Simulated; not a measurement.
Geometry optimisation, DFT PBE, scalar-relativistic, plane waves, PAW.

The input (input.yaml):

```yaml
crystal:
  lattice:
    - [5.912968, 0.0, 0.0]
    - [0.0, 5.333, 0.0]
    - [0.0, 0.0, 16.76467]
  atoms:
    - { symbol: Si, position: [0.0, 0.0, 0.0596493] }
    - { symbol: Si, position: [0.5, 0.25, 0.0596493] }
    - { symbol: O, position: [1.0, 0.0, 0.1675062] }
    - { symbol: O, position: [0.1942, 0.25, 0.0596493] }
    - { symbol: O, position: [0.5, 0.0, 0.1281444] }
    - { symbol: O, position: [0.8058, 0.25, 0.0596493] }
    - { symbol: Si, position: [0.5, 0.0, 0.2360013] }
    - { symbol: Si, position: [1.0, 0.25, 0.2360013] }
    - { symbol: O, position: [0.5, 0.0, 0.3438582] }
    - { symbol: O, position: [0.6942, 0.25, 0.2360013] }
    - { symbol: O, position: [1.0, 0.0, 0.3044965] }
    - { symbol: O, position: [0.3058, 0.25, 0.2360013] }
    - { symbol: Si, position: [0.0, 0.5, 0.0596493] }
    - { symbol: Si, position: [0.5, 0.75, 0.0596493] }
    - { symbol: O, position: [1.0, 0.5, 0.1675062] }
    - { symbol: O, position: [0.1942, 0.75, 0.0596493] }
    - { symbol: O, position: [0.5, 0.5, 0.1281444] }
    - { symbol: O, position: [0.8058, 0.75, 0.0596493] }
    - { symbol: Si, position: [0.5, 0.5, 0.2360013] }
    - { symbol: Si, position: [1.0, 0.75, 0.2360013] }
    - { symbol: O, position: [0.5, 0.5, 0.3438582] }
    - { symbol: O, position: [0.6942, 0.75, 0.2360013] }
    - { symbol: O, position: [1.0, 0.5, 0.3044965] }
    - { symbol: O, position: [0.3058, 0.75, 0.2360013] }
    - { symbol: P, position: [0.838604, 0.6699928, 0.3754723], spin: 1.0 }
magnetization:
  spin_polarized: true
basis:
  ecutwfc: 420.0
kpoints:
  mp_grid: { grid: [2, 3, 1] }
hamiltonian:
  xc: pbe
  pseudopotentials: { kind: paw, paw: { folder: soft_1 } }
scf:
  occupations: { method: gaussian, width: 0.02 }
  lower_state_search: "off"
relax:
  f_tol: 0.03
  max_steps: 60
  adjacent_minimum: "off"
  constraints: [{ sites: [0, 1, 3, 5, 12, 13, 15, 17] }]
```

Command:

```bash
$ dft run input.yaml --threads 4 --pin off --max-ram 10240MiB --backend cpu --events-out ev --progress --plain --runs-dir out
```

Where does it end, and by what steps?

The forces met the threshold. The force dipped under the threshold on the way, but the program's further checks kept it going. Limits of this set-up: coarse k mesh, thin slab, slab without dipole correction, a typed lattice constant that wasn't relaxed here. After 14 steps the energy has fallen by 7.383 eV; P25 moved furthest, 2.10 Å. Parted: O23–P25 (1.77 → 3.65 Å). Joined: O9–P25 (2.72 → 1.54 Å), O21–P25 (2.26 → 1.54 Å).

```tsv
step	energy less start (eV)	largest force component (eV/Å)	accepted
0	0.0000	4.299	yes
1	-2.1301	4.914	yes
2	-3.9898	3.605	yes
3	-4.8726	4.219	yes
4	-6.1469	1.864	yes
5	-6.6216	1.567	yes
6	-6.9411	0.852	yes
7	-7.0559	0.794	yes
8	-7.1663	0.872	yes
9	-7.2744	0.350	yes
10	-7.3418	0.301	yes
11	-7.3776	0.188	yes
12	-7.3817	0.153	yes
13	-7.3833	0.008	yes
14	-7.3833	0.008	yes
```

```xyz
25
Lattice="5.9130 0.0000 0.0000 0.0000 5.3330 0.0000 0.0000 0.0000 16.7647" Properties=species:S:1:pos:R:3
Si 0.000 0.000 1.000
Si 2.956 1.333 1.000
O 5.913 0.004 2.751
O 1.148 1.333 1.000
O 2.956 0.005 2.088
O 4.765 1.333 1.000
Si 2.957 -0.001 4.096
Si 5.913 1.333 4.110
O 2.958 -0.073 5.911
O 4.077 1.333 4.013
O 5.913 -0.013 5.112
O 1.837 1.333 4.014
Si 0.000 2.667 1.000
Si 2.956 4.000 1.000
O 5.913 2.662 2.751
O 1.148 4.000 1.000
O 2.956 2.662 2.088
O 4.765 4.000 1.000
Si 2.957 2.668 4.095
Si 5.913 4.000 4.068
O 2.958 2.740 5.910
O 4.083 4.000 3.952
O 5.913 2.680 5.112
O 1.831 4.000 3.953
P 2.960 4.000 6.797
```

Whether the end is a true minimum wasn't checked by a vibrational analysis.

The run took 3 min on 4 threads of Arm Neoverse V2 (shared host), peak memory 1.3 GiB.
